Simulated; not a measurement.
# SnO: a stacking-fault curve, part 2 of 3

Aim: for SnO, slide the crystal rigidly across a (1 0 1) plane.

DFT LDA, scalar-relativistic, plane waves, PAW.

## 10. f = 0.100

Contents of input.yaml:

```yaml
crystal:
  lattice:
    - [-3.802, 0.0, 4.836]
    - [0.0, -3.802, 0.0]
    - [7.2238, 0.3802, 5.3196]
  atoms:
    - { symbol: Sn, position: [0.155025, 0.503975, 0.03975] }
    - { symbol: Sn, position: [0.7883583333, 0.5373083333, 0.3730833333] }
    - { symbol: Sn, position: [0.4216916667, 0.5706416667, 0.7064166667] }
    - { symbol: Sn, position: [0.302925, 0.038075, 0.38075] }
    - { symbol: Sn, position: [-0.0637416667, 0.0714083333, 0.7140833333] }
    - { symbol: Sn, position: [0.6695916667, 0.0047416667, 0.0474166667] }
    - { symbol: O, position: [-0.096025, 0.096025, 0.96025] }
    - { symbol: O, position: [0.6373083333, 0.0293583333, 0.2935833333] }
    - { symbol: O, position: [0.2706416667, 0.0626916667, 0.6269166667] }
    - { symbol: O, position: [0.8206416667, 0.5126916667, 0.1269166667] }
    - { symbol: O, position: [0.453975, 0.546025, 0.46025] }
    - { symbol: O, position: [0.0873083333, 0.5793583333, 0.7935833333] }
basis:
  ecutwfc: 420
kpoints:
  mp_grid: { grid: [6, 9, 4] }
hamiltonian:
  xc: lda
scf:
  occupations: { method: gaussian, width: 0.03 }
output:
  forces: true
  stress: true
  eigenvalues: true
```

Command:

```sh
$ dft run input.yaml --threads 2 --pin off --max-ram 5120MiB --backend cpu --events-out ev --progress --plain --runs-dir out
```

The program printed, shortened:

```text
Warning: RAYON_NUM_THREADS=2 ignored (pool sized by the plan → 2); use --threads N
[...]
Pseudopotentials: kind: paw
Pseudopotential: Sn, paw, valence charge 14, recommended cutoff 420 eV (normal), Sn.paw
Pseudopotential: O, paw, valence charge 6, recommended cutoff 420 eV (normal), O.paw
Functional definition: SPW92
[...]
Crystal: 12 atoms, lattice volume = 209.716 Å³
Basis set: ecut = 420 eV, 4097 PW (Γ)
[...]
  atom   5  Sn     0.07832962     0.08520669     0.22901203
  atom   6  Sn     9.67222474     2.17977153    -4.48849317
  atom   7  O    -11.37479626    -0.81174791     4.40122070
  atom   8  O      0.36021221    -0.14114915     0.25439842
[...]
--- Stress (GPa, compression-positive) ---
       10.532432      -0.618915      -4.236402
       -0.618914      -0.141983      -2.352278
       -4.236402      -2.352278      -2.398985
  P = ⅓ Tr σ = 2.6638 GPa (26.638 kbar)
--- Band table (eV; the first three rows and the last of 110) ---
[...]
```

Run time: 24 s. Hardware: 2 threads of AMD EPYC 9R45 (Zen 5), shared host; peak memory 1.3 GiB.

## 11. Changed: ecutwfc 44.1 Ry, xc rpbe, occupations.method tetrahedron, width left out

Edit input.yaml of step 10 so:

```diff
@@ -19,3 +19,3 @@
 basis:
-  ecutwfc: 420
+  ecutwfc: "44.1 Ry"
 kpoints:
@@ -23,8 +23,8 @@
 hamiltonian:
-  xc: lda
+  xc: rpbe
 scf:
-  occupations: { method: gaussian, width: 0.03 }
+  occupations: { method: tetrahedron }
 output:
   forces: true
+  eigenvalues: true
   stress: true
-  eigenvalues: true
```

Command:

```sh
$ dft run input.yaml --threads 2 --pin off --max-ram 5120MiB --backend cpu --events-out ev --progress --plain --runs-dir out
```

The program printed, shortened:

```text
Warning: output.forces, output.stress, relax.cell or npt_langevin: where a Kohn–Sham band that disperses or a degenerate level is filled in part under the method tetrahedron, the forces or the stress that this run publishes need not agree with its energy (scf.occupations.method in the [...]
Warning: RAYON_NUM_THREADS=2 ignored (pool sized by the plan → 2); use --threads N
band count auto-derived: 73 (N_el = 120.0; filled up to band 60; 72 by the electrons, moments and atoms)
[...]
[... 2 set-up lines as earlier in the session ...]
[...]
  atom   2  Sn    -0.25948952    -0.03997098     0.36282194
  atom   3  Sn    -0.19760124    -0.01053934     0.55300841
  atom   4  Sn    -0.13240635    -0.00625863    -0.30959293
  atom   5  Sn     0.07907252     0.08225970    -0.53922706
  atom   6  Sn    10.30109178     2.36435132    -5.49032350
  atom   7  O    -12.03388969    -0.77475075     4.65404305
  atom   8  O      0.38062732    -0.14000906     0.26406940
[...]
--- Stress (GPa, compression-positive) ---
       21.399098      -0.447963      -4.464571
       -0.447963       9.793853      -2.626624
       -4.464571      -2.626624       6.130450
  P = ⅓ Tr σ = 12.4411 GPa (124.411 kbar)
--- Band table (eV; the first three rows and the last of 110) ---
[...]
```

Wall time 45 s (2 threads of AMD EPYC 9R45 (Zen 5), shared host); peak memory 1.9 GiB.

| run | ending | energy change | pressure (GPa) | gap (eV) | force (eV/Å) | cycles | time |
| --- | --- | --- | --- | --- | --- | --- | --- |
| step 10 | converged | - | 2.7 | 0.00 | 12.22 | 8 | 24 s |
| variant | converged | not comparable | 12.4 | 0.00 | 12.93 | 11 | 45 s |

After a change of functional the difference of the totals has no physical meaning; the pressure goes from 2.7 to 12.4 GPa and the largest force goes from 12.22 to 12.93 eV/Å. The cutoff and smearing changed too. Cost: 11 SCF cycles against 8, 45 s against 24 s.

## 12. Point f = 0.300

Contents of input.yaml:

```yaml
crystal:
  lattice:
    - [-3.802, 0.0, 4.836]
    - [0.0, -3.802, 0.0]
    - [6.4634, 1.1406, 6.2868]
  atoms:
    - { symbol: Sn, position: [0.147075, 0.511925, 0.03975] }
    - { symbol: Sn, position: [0.7137416667, 0.611925, 0.3730833333] }
    - { symbol: Sn, position: [0.2804083333, 0.711925, 0.7064166667] }
    - { symbol: Sn, position: [0.226775, 0.114225, 0.38075] }
    - { symbol: Sn, position: [-0.2065583333, 0.214225, 0.7140833333] }
    - { symbol: Sn, position: [0.6601083333, 0.014225, 0.0474166667] }
    - { symbol: O, position: [-0.288075, 0.288075, 0.96025] }
    - { symbol: O, position: [0.5785916667, 0.088075, 0.2935833333] }
    - { symbol: O, position: [0.1452583333, 0.188075, 0.6269166667] }
    - { symbol: O, position: [0.7952583333, 0.538075, 0.1269166667] }
    - { symbol: O, position: [0.361925, 0.638075, 0.46025] }
    - { symbol: O, position: [-0.0714083333, 0.738075, 0.7935833333] }
basis:
  ecutwfc: 420
kpoints:
  mp_grid: { grid: [6, 9, 4] }
hamiltonian:
  xc: lda
scf:
  occupations: { method: gaussian, width: 0.03 }
output:
  forces: true
  stress: true
  eigenvalues: true
  write_density: true
  write_potential: true
  elf: true
  volumetric_format: npy
```

Command:

```sh
$ dft run input.yaml --threads 2 --pin off --max-ram 5120MiB --backend cpu --events-out ev --progress --plain --runs-dir out
```

The program printed:

```text
[... 36 lines left out ...]
SCF 1 converged in 10 iterations: F = -38595.197709 eV  dr2 = 4.60e-8
SCF converged after 10 iterations
Free energy (F): -38595.197709 eV
Harris-Foulkes:  -38595.197709 eV  (|F-HF|=3.89e-8)
Internal energy: -38595.196192 eV  (E = F + TS)
E sigma→0 (E₀):  -38595.196951 eV
Entropy (-TS):   -0.001518 eV (-0.126 meV/atom)
Fermi energy:    9.729737 eV
--- Per-component energies (eV) ---
  E_band       = -601.680138
  E_kinetic    = 2189.240762
  E_local      = -8422.992536  (includes V_loc(G=0)·N_el)
  E_nonlocal   = 143.126982
  E_hartree    = 4501.496188
  E_xc         = -2710.525053
  E_vxc        = -1152.625425  (∫ρ·V_xc dr)
  E_paw        = -24859.731523  (= ΣΔE_a)
  E_vpaw       = -2361.436741  (= ΣTr[D̂ρ^β])
  E_aug_tail   = 0.014905  (compensation charges beyond the density's cutoff)
  E_ewald      = -9438.956837
  E_core_change = 3.130918  (= ΣΔE_core)
  E_smearing   = -0.001518  (= −TS)
  E_closure    = -0.000000  (closes the sum)
  Σ components = -38595.197709   (vs F -38595.197709, Δ=0.00e0)
--- Forces (eV/Å), atoms counted from 1 ---
  atom   1  Sn     0.16147661    -0.14732043     0.24749487
  atom   2  Sn    -0.09989082    -0.11511021     0.21580124
  atom   3  Sn     0.29009113    -0.01506650    -0.51864389
  atom   4  Sn     0.08106451    -0.03207660     0.15265805
  atom   5  Sn    -0.35770736    -0.20955437     0.14269671
  atom   6  Sn    28.60563919    42.58305967    10.13958218
  atom   7  O    -30.60163272   -37.71072108   -16.91179981
  atom   8  O     -0.05896381    -0.36698030    -0.20745052
  atom   9  O     -0.40529364     0.06307836     0.04509841
  atom  10  O      2.49312021    -4.11614735     6.68256217
  atom  11  O      0.06731510    -0.09117168    -0.07471418
  atom  12  O     -0.17519056     0.15797516     0.08669170
  max |Σ_I F_I| component: 3.53e-5 eV/Å
--- Stress (GPa, compression-positive) ---
       14.372188      20.955401      10.395140
       20.955404      33.426411       4.414014
       10.395140       4.414012       6.432324
  P = ⅓ Tr σ = 18.0770 GPa (180.770 kbar)
--- Band table (eV; the first three rows and the last of 110) ---
  k-point 0: bands = ["-17.6853", "-13.3608", "-13.1492", "-12.5718", "-12.5187", "-12.2259", "-12.1953", "-12.1151", "-12.0969", "-12.0760", "-12.0636", "-12.0234", "-11.8999", "-11.8677", "-11.8472", "-11.8187", "-11.8119", "-11.7608", "-11.7252", "-11.7161", "-11.7124", "-11.6782", "-11.6486", "-11.6248", "-11.6077", "-11.6016", "-11.5738", "-11.5306", "-11.5078", "-11.5026", "-10.3473", "-9.6303", "-9.1845", "-8.0723", "-7.7985", "-7.1234", "1.0410", "1.2951", "1.4903", "2.0784", "2.5992", "2.9996", "3.2758", "3.4637", "3.6474", "3.7964", "4.1165", "4.5526", "4.7364", "5.0232", "5.6805", "5.9047", "5.9800", "6.3594", "6.5377", "6.8440", "8.2527", "8.4344", "9.1418", "9.7972", "10.3657", "10.9329", "11.8155", "12.3079", "12.5526", "12.6084", "13.9902", "14.1581", "14.2890", "14.4175", "14.7191", "15.0869"]
  k-point 1: bands = ["-17.6854", "-13.3608", "-13.1492", "-12.5718", "-12.5188", "-12.2217", "-12.1995", "-12.1146", "-12.0973", "-12.0765", "-12.0645", "-12.0235", "-11.8979", "-11.8679", "-11.8474", "-11.8190", "-11.8114", "-11.7609", "-11.7250", "-11.7143", "-11.7122", "-11.6764", "-11.6497", "-11.6251", "-11.6123", "-11.6019", "-11.5730", "-11.5305", "-11.5079", "-11.5026", "-10.3095", "-9.7693", "-9.0081", "-8.2331", "-7.7046", "-7.1305", "1.0525", "1.2017", "1.7113", "2.1237", "2.2972", "2.9637", "3.3513", "3.4566", "3.6707", "3.9205", "4.2001", "4.3883", "4.6902", "5.1383", "5.5613", "5.7863", "5.9852", "6.3338", "6.6674", "7.0344", "8.2029", "8.2915", "9.2134", "9.8253", "10.4640", "10.9334", "11.9866", "12.3447", "12.4695", "12.6052", "13.6586", "14.1170", "14.2090", "14.3928", "14.4979", "15.2030"]
  k-point 2: bands = ["-17.6854", "-13.3607", "-13.1492", "-12.5717", "-12.5188", "-12.2142", "-12.2069", "-12.1142", "-12.0977", "-12.0772", "-12.0652", "-12.0237", "-11.8960", "-11.8681", "-11.8476", "-11.8193", "-11.8110", "-11.7609", "-11.7249", "-11.7124", "-11.7119", "-11.6740", "-11.6514", "-11.6258", "-11.6166", "-11.6020", "-11.5725", "-11.5304", "-11.5079", "-11.5025", "-10.2584", "-9.8868", "-8.8231", "-8.4038", "-7.6435", "-7.1382", "0.9815", "1.3495", "1.7388", "1.9900", "2.3384", "2.8682", "3.3841", "3.5273", "3.6454", "3.8738", "4.1900", "4.3835", "4.8037", "5.2018", "5.3968", "5.7857", "5.9175", "6.2979", "6.7175", "7.3310", "7.9898", "8.2280", "9.2942", "9.8534", "10.6092", "10.9432", "12.1370", "12.2706", "12.4597", "12.6542", "13.3260", "14.0244", "14.1187", "14.2639", "14.5392", "15.1349"]
  k-point 109: bands = ["-17.6079", "-13.3262", "-13.1682", "-12.6097", "-12.5266", "-12.1974", "-12.1726", "-12.1328", "-12.1105", "-12.0816", "-12.0585", "-12.0421", "-12.0214", "-11.8801", "-11.8574", "-11.8100", "-11.7931", "-11.7525", "-11.7417", "-11.7060", "-11.6872", "-11.6617", "-11.6432", "-11.6224", "-11.6036", "-11.5911", "-11.5652", "-11.5600", "-11.5332", "-11.4726", "-9.8123", "-8.9416", "-8.6786", "-8.5641", "-8.0475", "-7.1371", "0.1085", "0.6974", "0.9097", "1.2490", "1.6343", "2.4743", "2.8069", "3.5036", "3.9055", "4.1765", "4.4928", "4.8880", "5.0232", "5.6246", "5.9770", "6.2754", "6.7020", "6.9870", "7.1228", "7.2932", "7.5919", "7.7878", "8.3426", "8.7544", "9.6106", "10.3740", "10.9892", "11.3694", "11.9784", "12.1488", "13.0581", "13.9216", "14.1153", "14.2133", "14.7333", "15.0138"]
```

It took 36 s on 2 threads of AMD EPYC 9R45 (Zen 5), shared host; peak memory 1.3 GiB.

Density in a lattice plane of the grid's cell (edges 6.15 and 9.09 Å, at 0.088 of the third edge), which holds Sn and O.

Values in e/Å³, 12 rows by 8 columns:
```
0.05 0.06 0.06 0.04 0.07 0.45 0.77 0.14
0.08 0.05 0.06 0.05 0.04 0.13 0.27 0.18
0.15 0.16 0.14 0.09 0.07 0.29 2.59 1.20
0.39 2.34 0.62 0.09 0.06 0.27 2.35 1.56
0.26 2.54 0.80 0.07 0.03 0.09 0.23 0.19
0.08 0.33 0.34 0.08 0.03 0.04 0.06 0.05
0.14 2.19 7.74 0.47 0.17 0.15 0.07 0.05
0.13 1.34 6.46 0.66 2.26 3.16 0.18 0.04
0.05 0.18 0.30 0.18 1.53 3.39 0.22 0.03
0.03 0.06 0.06 0.06 0.20 0.50 0.19 0.04
0.06 0.09 0.08 0.08 0.44 6.33 1.98 0.10
0.06 0.11 0.09 0.07 0.28 3.34 1.92 0.15
```
Columns run along the first of these edges and rows up along the second, over one cell in 8 and 12 even steps from the bottom left corner. Atoms in the plane (fractional): Sn at (0.23, 0.38), O at (0.58, 0.29).

ELF in the same plane.

Values, 12 rows by 8 columns:
```
0.05 0.19 0.18 0.08 0.12 0.45 0.59 0.12
0.10 0.05 0.14 0.17 0.06 0.16 0.16 0.12
0.10 0.20 0.17 0.25 0.18 0.43 0.21 0.23
0.36 0.80 0.62 0.12 0.18 0.58 0.25 0.26
0.39 0.80 0.72 0.08 0.04 0.55 0.55 0.31
0.10 0.21 0.16 0.07 0.02 0.04 0.12 0.08
0.48 0.25 0.03 0.20 0.27 0.26 0.08 0.08
0.63 0.36 0.06 0.21 0.81 0.77 0.31 0.05
0.25 0.63 0.44 0.18 0.78 0.78 0.40 0.02
0.06 0.17 0.16 0.08 0.21 0.22 0.13 0.04
0.16 0.36 0.27 0.25 0.32 0.05 0.24 0.12
0.16 0.47 0.37 0.21 0.29 0.13 0.21 0.17
```
Columns run along the first of these edges and rows up along the second, over one cell in 8 and 12 even steps from the bottom left corner. Atoms in the plane (fractional): Sn at (0.23, 0.38), O at (0.58, 0.29).

Both are smooth fields of the valence electrons: close to the nuclei they are not physical.

Outside the cores ELF peaks at 0.85 beside O, off the lines to its neighbours, 0.6 Å from O; 0.85 in the shell around O, 0.6 Å from O; 0.73 beside Sn, off the lines to its neighbours, 1.5 Å from Sn.

## 13. f = 0.500

Contents of input.yaml:

```yaml
crystal:
  lattice:
    - [-3.802, 0.0, 4.836]
    - [0.0, -3.802, 0.0]
    - [5.703, 1.901, 7.254]
  atoms:
    - { symbol: Sn, position: [0.139125, 0.519875, 0.03975] }
    - { symbol: Sn, position: [0.639125, 0.6865416667, 0.3730833333] }
    - { symbol: Sn, position: [0.139125, 0.8532083333, 0.7064166667] }
    - { symbol: Sn, position: [0.150625, 0.190375, 0.38075] }
    - { symbol: Sn, position: [-0.349375, 0.3570416667, 0.7140833333] }
    - { symbol: Sn, position: [0.650625, 0.0237083333, 0.0474166667] }
    - { symbol: O, position: [-0.480125, 0.480125, 0.96025] }
    - { symbol: O, position: [0.519875, 0.1467916667, 0.2935833333] }
    - { symbol: O, position: [0.019875, 0.3134583333, 0.6269166667] }
    - { symbol: O, position: [0.769875, 0.5634583333, 0.1269166667] }
    - { symbol: O, position: [0.269875, 0.730125, 0.46025] }
    - { symbol: O, position: [-0.230125, 0.8967916667, 0.7935833333] }
basis:
  ecutwfc: 420
kpoints:
  mp_grid: { grid: [6, 9, 4] }
hamiltonian:
  xc: lda
scf:
  occupations: { method: gaussian, width: 0.03 }
output:
  forces: true
  stress: true
  eigenvalues: true
```

Command:

```sh
$ dft run input.yaml --threads 2 --pin off --max-ram 5120MiB --backend cpu --events-out ev --progress --plain --runs-dir out
```

The program printed, shortened:

```text
Warning: crystal.symmetry: narrowed to the stabiliser of the k-point mesh — unitary ops 2 → 1; excluded 1 operation that carries a point of the 6×9×4 mesh (shift [0, 0, 0]) off the mesh (the run samples exactly the mesh kpoints.mp_grid names, as under crystal.symmetry.detect: false, and [...]
Warning: RAYON_NUM_THREADS=2 ignored (pool sized by the plan → 2); use --threads N
[...]
[... 3 set-up lines as earlier in the session ...]
[...]
  atom   2  Sn    -0.10969856     0.00066361    -0.02547445
  atom   3  Sn     0.20093583     0.00183752    -0.11682578
  atom   4  Sn    -0.03101247    -0.00198269     0.09996589
  atom   5  Sn     0.32236701    -0.00077111     0.27740994
  atom   6  Sn    -0.27299266    -0.00015711    -0.46781452
  atom   7  O      0.11726189     0.00013998    -0.32670470
  atom   8  O      0.45279098     0.00020120    -0.32763380
[...]
--- Stress (GPa, compression-positive) ---
       -0.842291      -0.000540      -2.263463
       -0.000540      -6.073783      -0.002995
       -2.263464      -0.002995      -1.511938
  P = ⅓ Tr σ = -2.8093 GPa (-28.093 kbar)
--- Band table (eV; the first three rows and the last of 110) ---
[...]
```

Wall time 28 s (2 threads of AMD EPYC 9R45 (Zen 5), shared host); peak memory 1.3 GiB.

## 14. Point f = 0.700

Contents of input.yaml:

```yaml
crystal:
  lattice:
    - [-3.802, 0.0, 4.836]
    - [0.0, -3.802, 0.0]
    - [4.9426, 2.6614, 8.2212]
  atoms:
    - { symbol: Sn, position: [0.131175, 0.527825, 0.03975] }
    - { symbol: Sn, position: [0.5645083333, 0.7611583333, 0.3730833333] }
    - { symbol: Sn, position: [-0.0021583333, 0.9944916667, 0.7064166667] }
    - { symbol: Sn, position: [0.074475, 0.266525, 0.38075] }
    - { symbol: Sn, position: [-0.4921916667, 0.4998583333, 0.7140833333] }
    - { symbol: Sn, position: [0.6411416667, 0.0331916667, 0.0474166667] }
    - { symbol: O, position: [-0.672175, 0.672175, 0.96025] }
    - { symbol: O, position: [0.4611583333, 0.2055083333, 0.2935833333] }
    - { symbol: O, position: [-0.1055083333, 0.4388416667, 0.6269166667] }
    - { symbol: O, position: [0.7444916667, 0.5888416667, 0.1269166667] }
    - { symbol: O, position: [0.177825, 0.822175, 0.46025] }
    - { symbol: O, position: [-0.3888416667, 1.0555083333, 0.7935833333] }
basis:
  ecutwfc: 420
kpoints:
  mp_grid: { grid: [6, 9, 4] }
hamiltonian:
  xc: lda
scf:
  occupations: { method: gaussian, width: 0.03 }
output:
  forces: true
  stress: true
  eigenvalues: true
```

Command:

```sh
$ dft run input.yaml --threads 2 --pin off --max-ram 5120MiB --backend cpu --events-out ev --progress --plain --runs-dir out
```

The program printed, shortened:

```text
Warning: RAYON_NUM_THREADS=2 ignored (pool sized by the plan → 2); use --threads N
[...]
[... 4 set-up lines as earlier in the session ...]
[...]
Crystal: 12 atoms, lattice volume = 209.716 Å³
Basis set: ecut = 420 eV, 4107 PW (Γ)
[...]
  atom   5  Sn    -0.79894097    -0.17415566     0.59050541
  atom   6  Sn     0.26113610    -0.02335439     0.13658386
  atom   7  O    -41.64872465   -28.72917664     9.99997442
  atom   8  O      0.20416584    -0.06894680    -0.23519862
[...]
--- Stress (GPa, compression-positive) ---
       37.818759      25.451834      -9.395467
       25.451836      15.660571      -5.139805
       -9.395475      -5.139808       0.802924
  P = ⅓ Tr σ = 18.0941 GPa (180.941 kbar)
--- Band table (eV; the first three rows and the last of 110) ---
[...]
```

Run time: 24 s. Hardware: 2 threads of AMD EPYC 9R45 (Zen 5), shared host; peak memory 1.3 GiB.

## 15. Variant: ecutrho_ratio 4, n_extra_bands 16

Edit input.yaml of step 14 so:

```diff
@@ -20,2 +20,3 @@
   ecutwfc: 420
+  ecutrho_ratio: 4
 kpoints:
@@ -26,5 +27,6 @@
   occupations: { method: gaussian, width: 0.03 }
+  n_extra_bands: 16
 output:
   forces: true
+  eigenvalues: true
   stress: true
-  eigenvalues: true
```

Command:

```sh
$ dft run input.yaml --threads 2 --pin off --max-ram 5120MiB --backend cpu --events-out ev --progress --plain --runs-dir out
```

The program printed, shortened:

```text
Warning: RAYON_NUM_THREADS=2 ignored (pool sized by the plan → 2); use --threads N
scf.n_extra_bands = 16 over 60 filled bands (N_el = 120.0): the run solves 76 bands
[...]
[... 4 set-up lines as earlier in the session ...]
[...]
Crystal: 12 atoms, lattice volume = 209.716 Å³
[...]
  atom   5  Sn    -0.79892778    -0.17415456     0.59049125
  atom   6  Sn     0.26109389    -0.02334788     0.13658950
  atom   7  O    -41.64871889   -28.72917883     9.99997761
  atom   8  O      0.20416804    -0.06894721    -0.23520285
[...]
--- Stress (GPa, compression-positive) ---
       37.818793      25.451828      -9.395472
       25.451831      15.660634      -5.139796
       -9.395481      -5.139800       0.802936
  P = ⅓ Tr σ = 18.0941 GPa (180.941 kbar)
--- Band table (eV; the first three rows and the last of 110) ---
[...]
```

It took 26 s on 2 threads of AMD EPYC 9R45 (Zen 5), shared host; peak memory 1.4 GiB.

| run | ending | energy change | pressure (GPa) | gap (eV) | force (eV/Å) | cycles | time |
| --- | --- | --- | --- | --- | --- | --- | --- |
| step 14 | converged | 0 | 18.1 | 0.03 | 52.62 | 8 | 24 s |
| variant | converged | 0.0 meV/atom | 18.1 | 0.03 | 52.62 | 8 | 26 s |

Energy and cycle count are those of the reference, so the change (band count) left the result and the number of cycles as they were.

## 16. Point f = 0.900

Contents of input.yaml:

```yaml
crystal:
  lattice:
    - [-3.802, 0.0, 4.836]
    - [0.0, -3.802, 0.0]
    - [4.1822, 3.4218, 9.1884]
  atoms:
    - { symbol: Sn, position: [0.123225, 0.535775, 0.03975] }
    - { symbol: Sn, position: [0.4898916667, 0.835775, 0.3730833333] }
    - { symbol: Sn, position: [-0.1434416667, 1.135775, 0.7064166667] }
    - { symbol: Sn, position: [-0.001675, 0.342675, 0.38075] }
    - { symbol: Sn, position: [-0.6350083333, 0.642675, 0.7140833333] }
    - { symbol: Sn, position: [0.6316583333, 0.042675, 0.0474166667] }
    - { symbol: O, position: [-0.864225, 0.864225, 0.96025] }
    - { symbol: O, position: [0.4024416667, 0.264225, 0.2935833333] }
    - { symbol: O, position: [-0.2308916667, 0.564225, 0.6269166667] }
    - { symbol: O, position: [0.7191083333, 0.614225, 0.1269166667] }
    - { symbol: O, position: [0.085775, 0.914225, 0.46025] }
    - { symbol: O, position: [-0.5475583333, 1.214225, 0.7935833333] }
basis:
  ecutwfc: 420
kpoints:
  mp_grid: { grid: [6, 9, 4] }
hamiltonian:
  xc: lda
scf:
  occupations: { method: gaussian, width: 0.03 }
output:
  forces: true
  stress: true
  eigenvalues: true
```

Command:

```sh
$ dft run input.yaml --threads 2 --pin off --max-ram 5120MiB --backend cpu --events-out ev --progress --plain --runs-dir out
```

The program printed, shortened:

```text
[...]
SCF converged after 9 iterations
Free energy (F): -38607.112430 eV
[...]
E sigma→0 (E₀):  -38607.112430 eV
Fermi energy:    9.589077 eV
[...]
--- Forces (eV/Å), atoms counted from 1 ---
  atom   1  Sn     1.90044373     9.29517290     5.57757197
  atom   2  Sn     0.20704542     0.01346582    -0.04107760
  atom   3  Sn     0.19991958    -0.03570427    -0.58493692
[...]
  atom   5  Sn    -0.28441424    -0.22799278     0.38963794
  atom   6  Sn     0.67361935    -0.00357777     0.14283566
  atom   7  O     -1.98116126    -9.27530880    -5.30256715
  atom   8  O     -0.32631549     0.05699292    -0.24575648
[...]
--- Stress (GPa, compression-positive) ---
       -2.783979       4.283651       1.611921
        4.283651       7.808444       5.341099
        1.611920       5.341098       0.542928
  P = ⅓ Tr σ = 1.8558 GPa (18.558 kbar)
--- Band table (eV; the first three rows and the last of 110) ---
[...]
```

Wall time 26 s (2 threads of AMD EPYC 9R45 (Zen 5), shared host); peak memory 1.3 GiB.

[end of part 2 of 3]
